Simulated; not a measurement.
# C2H7BrSi: a spread of methods and bases, part 2 of 2

Gaussian basis; the settings change from run to run. Earlier steps stand in the parts before.

## 8. SPW92/pcseg-2

Options: multiplicity 3, coordinates scaled by 1.05, a point charge of 2.00 e beside it.

File in.yaml:

```yaml
crystal:
  periodic: [false, false, false]
  atoms:
    - {symbol: C, position_ang: [0.070001, 1.540526, 0.049554]}
    - {symbol: C, position_ang: [-0.702897, 0.135713, 0.085800]}
    - {symbol: Si, position_ang: [0.515813, -1.385657, -0.103466]}
    - {symbol: Br, position_ang: [-0.686502, -3.392578, -0.041870]}
    - {symbol: H, position_ang: [-0.659783, 2.418357, 0.161954]}
    - {symbol: H, position_ang: [0.633261, 1.687317, -0.939634]}
    - {symbol: H, position_ang: [0.837976, 1.622154, 0.898588]}
    - {symbol: H, position_ang: [-1.280385, 0.010815, 1.071561]}
    - {symbol: H, position_ang: [-1.483514, 0.075438, -0.755518]}
    - {symbol: H, position_ang: [1.272508, -1.340873, -1.465349]}
    - {symbol: H, position_ang: [1.552192, -1.430958, 1.059798]}
basis:
  gaussian: {orbitals: pcseg-2, point_charges: [{charge: 2.00, position_ang: [4.379, -0.616, 0.512]}]}
magnetization: {spin_polarized: true, initial_magnetization: 2}
hamiltonian: {xc: {name: SPW92}}
output: {forces: true}
```

Launch:

```bash
$ dft run in.yaml --threads 4 --pin off --events-out ev --progress --plain --max-ram 10444MiB
```

What it wrote:

```text
Functional definition: SPW92
  name "SPW92"
  cite "Dirac, Proc. Camb. Phil. Soc. 26, 376 (1930) doi:10.1017/S0305004100016108"
  cite "Slater, Phys. Rev. 81, 385 (1951) doi:10.1103/PhysRev.81.385"
  cite "Perdew & Wang, Phys. Rev. B 45, 13244 (1992) doi:10.1103/PhysRevB.45.13244"
  exchange = slater_x
  correlation = pw_c
1311 factors; their error is unknown
mean field evaluation 1: about -79944.0978 eV, gradient 5.9e1 eV
mean field evaluation 2: about -79809.1280 eV, gradient 1.4e2 eV
mean field evaluation 4: about -79958.0373 eV, gradient 3.0e1 eV
mean field evaluation 8: about -79963.9283 eV, gradient 4.2e0 eV
mean field evaluation 16: about -79964.0856 eV, gradient 4.7e-1 eV
mean field evaluation 32: about -79964.0109 eV, gradient 9.5e-4 eV
mean field evaluation 64: about -79963.9701 eV, gradient 2.1e0 eV
mean field -79964.01090195 eV, -2938.6231990933 hartree, gradient 4.7e-6 eV, S^2 2.001548; 6 other end points of the search recorded, 0 dependent functions left out
the calculation of the forces begins
reference -79964.01095012 eV, -2938.6232008635 hartree; 35, 33 occupied and 200, 202 virtual orbitals, 1311 factors
Total energy: -79964.01095012 eV, -2938.6232008635 hartree
Atom 0 at     0.070001     1.540526     0.049554 Å, force     0.356291    -1.448214    -0.032270 eV/Å
Atom 1 at    -0.702897     0.135713     0.085800 Å, force    -0.583297     1.758762     0.105964 eV/Å
Atom 2 at     0.515813    -1.385657    -0.103466 Å, force     2.720870     0.889285     0.456348 eV/Å
Atom 3 at    -0.686502    -3.392578    -0.041870 Å, force     0.126887     0.520313     0.005905 eV/Å
Atom 4 at    -0.659783     2.418357     0.161954 Å, force     0.443179    -0.890941    -0.108550 eV/Å
Atom 5 at     0.633261     1.687317    -0.939634 Å, force    -0.819707    -0.095440     1.008617 eV/Å
Atom 6 at     0.837976     1.622154     0.898588 Å, force    -0.925645    -0.049506    -0.895355 eV/Å
Atom 7 at    -1.280385     0.010815     1.071561 Å, force     0.847090    -0.200491    -0.926970 eV/Å
Atom 8 at    -1.483514     0.075438    -0.755518 Å, force     0.978097    -0.098786     0.733646 eV/Å
Atom 9 at     1.272508    -1.340873    -1.465349 Å, force    -0.666097    -0.069355     0.541853 eV/Å
Atom 10 at     1.552192    -1.430958     1.059798 Å, force     0.790257     0.660886    -1.058166 eV/Å
Dipole moment:    -2.451816     0.164759    -0.540052 e Å
```

Run time: 6.5 s. Hardware: 4 threads of INTEL XEON PLATINUM 8581C at 2.10GHz, shared host; peak memory 0.72 GiB.

Largest force 2.899 eV/Å, dipole 12.08 D, ⟨S²⟩ 2.002.

## 9. PBE0-DH/pcseg-2

This run has a grid of angular degree 11, finite nuclei.

File in.yaml:

```yaml
crystal:
  periodic: [false, false, false]
  atoms:
    - {symbol: C, position_ang: [0.066668, 1.467167, 0.047194]}
    - {symbol: C, position_ang: [-0.669426, 0.129251, 0.081715]}
    - {symbol: Si, position_ang: [0.491251, -1.319674, -0.098539]}
    - {symbol: Br, position_ang: [-0.653812, -3.231026, -0.039876]}
    - {symbol: H, position_ang: [-0.628365, 2.303197, 0.154241]}
    - {symbol: H, position_ang: [0.603105, 1.606969, -0.894890]}
    - {symbol: H, position_ang: [0.798073, 1.544909, 0.855799]}
    - {symbol: H, position_ang: [-1.219414, 0.010300, 1.020535]}
    - {symbol: H, position_ang: [-1.412870, 0.071846, -0.719541]}
    - {symbol: H, position_ang: [1.211912, -1.277022, -1.395570]}
    - {symbol: H, position_ang: [1.478278, -1.362818, 1.009332]}
basis:
  gaussian: {orbitals: pcseg-2, final_grid: {core_spheres: 5, valence_spheres: 4, degree: 11}, nuclear_model: gaussian}
hamiltonian: {xc: {name: PBE0-DH}}
```

Launched as before.

What it wrote:

```text
Functional definition: PBE0-DH
  name "PBE0-DH"
  cite "Brémond & Adamo, J. Chem. Phys. 135, 024106 (2011) doi:10.1063/1.3604569"
  cite "Perdew, Burke & Ernzerhof, Phys. Rev. Lett. 77, 3865 (1996) doi:10.1103/PhysRevLett.77.3865"
  parameter a = 1/2
  parameter c = 1/8
  exchange = (1 - a)*pbe_x + a*exact_x
  correlation = (1 - c)*pbe_c + c*(mp2_os + mp2_ss)
1396 factors; integrals over basis functions are off by at most 9.0e-4 eV
mean field evaluation 1: about -80090.5208 eV, gradient 4.6e1 eV
mean field evaluation 2: about -80090.6933 eV, gradient 4.6e1 eV
mean field evaluation 4: about -80095.5855 eV, gradient 2.9e0 eV
mean field evaluation 8: about -80095.6092 eV, gradient 2.4e-1 eV
mean field evaluation 16: about -80095.6093 eV, gradient 3.8e-5 eV
mean field -80095.60928532 eV, -2943.4593504817 hartree, gradient 9.7e-6 eV, S^2 0.000000; 0 other end points of the search recorded, 0 dependent functions left out
16 core orbitals not correlated: weight in the atoms' cores, before any rotation towards them, 1.000 or more for the frozen orbitals, at most 0.000 for the correlated occupied ones
reference -80095.60931494 eV, -2943.4593515700 hartree; 18, 18 occupied and 201, 201 virtual orbitals, 1396 factors
second order -23.10488568 eV of doubles, -0.00000000 eV of singles
Total energy: -80098.49742565 eV, -2943.5654876810 hartree
```

Run time: 3 s. Hardware: 4 threads of INTEL XEON PLATINUM 8581C at 2.10GHz, shared host; peak memory 0.6 GiB.

## 10. RPA/STO-3G

This run has a grid of angular degree 11, high accuracy, the search for lower states set to light.

in.yaml, as its differences from that of step 9:

```diff
@@ -15,3 +15,6 @@
 basis:
-  gaussian: {orbitals: pcseg-2, final_grid: {core_spheres: 5, valence_spheres: 4, degree: 11}, nuclear_model: gaussian}
-hamiltonian: {xc: {name: PBE0-DH}}
+  gaussian: {orbitals: STO-3G, final_grid: {core_spheres: 5, valence_spheres: 4, degree: 11}}
+hamiltonian: {xc: {name: r2SCAN}}
+correlation: {method: rpa}
+accuracy: high
+scf: {lower_state_search: light}
```

Launched as before.

What it wrote:

```text
Functional definition: r2SCAN
  name "r2SCAN"
  cite "Furness, Kaplan, Ning, Perdew & Sun, J. Phys. Chem. Lett. 11, 8208 (2020) doi:10.1021/acs.jpclett.0c02405"
  cite "Furness, Kaplan, Ning, Perdew & Sun, J. Phys. Chem. Lett. 11, 9248 (2020) doi:10.1021/acs.jpclett.0c03077"
  parent r2scan
  parameter k0 = 0.174
  parameter k1 = 0.065
  parameter a1 = 4.9479
  exchange = r2scan_x(k0 = k0, k1 = k1, a1 = a1)
  correlation = r2scan_c
785 factors; integrals over basis functions are off by at most 2.5e-8 eV
mean field evaluation 1: about -79230.1522 eV, gradient 1.9e1 eV
mean field evaluation 2: about -79230.1669 eV, gradient 1.9e1 eV
mean field evaluation 4: about -79231.5749 eV, gradient 8.2e-1 eV
mean field evaluation 8: about -79231.5692 eV, gradient 1.4e-2 eV
mean field evaluation 16: about -79231.5691 eV, gradient 1.4e-6 eV
mean field -79231.56914565 eV, -2911.7064610163 hartree, gradient 2.0e-8 eV, S^2 0.000000; 0 other end points of the search recorded, 0 dependent functions left out
16 core orbitals not correlated: weight in the atoms' cores, before any rotation towards them, 0.999 or more for the frozen orbitals, at most 0.000 for the correlated occupied ones
reference -79163.79304416 eV, -2909.2157352267 hartree; 18, 18 occupied and 10, 10 virtual orbitals, 785 factors
Total energy: -79171.93799670 eV, -2909.5150567116 hartree
```

Wall time 0.6 s (4 threads of INTEL XEON PLATINUM 8581C at 2.10GHz, shared host).

## 11. The runs in one table

| level | charge | multiplicity | geometry | functions | energy (eV) | time |
| --- | --- | --- | --- | --- | --- | --- |
| PBE0/6-31G | 0 | 1 | relaxed | 74 | -80087.497 | 0.75 s |
| B2GP-PLYP/def2-TZVPD | 0 | 1 | scaled | 237 | -80093.092 | 5 s |
| PBE-QIDH/aug-pcseg-2 | 0 | 1 | relaxed, point charge | 362 | -80090.021 | 38 s |
| wB97/ANO-RCC-VTZP | 0 | 1 | shaken | 235 | -81011.708 | 2.9 min |
| wPBEh/cc-pVDZ | 0 | 1 | shaken | 108 | -80097.898 | 4.5 s |
| B97/def2-TZVPD | 0 | 1 | relaxed | 237 | -80109.686 | 26 s |
| SPW92/pcseg-2 | 0 | 3 | scaled, point charge | 235 | -79964.011 | 6.5 s |
| PBE0-DH/pcseg-2 | 0 | 1 | relaxed | 235 | -80098.497 | 3 s |
| RPA/STO-3G | 0 | 1 | relaxed | 44 | -79171.938 | 0.6 s |

## 12. What came out

What follows sums up all 2 parts.

| quantity | value |
| --- | --- |
| runs | 9 |
| quickest | RPA/STO-3G, 0.6 s |
| slowest | wB97/ANO-RCC-VTZP, 2.9 min |
| spread of total energies, same state and geometry | 937.7 eV |

**Reading.** wB97/ANO-RCC-VTZP took 290 times as long as RPA/STO-3G. The jobs differ in tasks and options as well as level. The totals spread over 938 eV; they can't be compared across methods or bases. At the PBE0-D4/def2-TZVP geometry and in the same state, runs without warnings or point charges leave forces up to 0.27 eV/Å (B97/def2-TZVPD), against 5.6 eV/Å where the atoms were moved.

Hardware used for the timed runs behind this: 4 threads of Intel Xeon Platinum 8581C. The machines were shared, and the program was a development build.
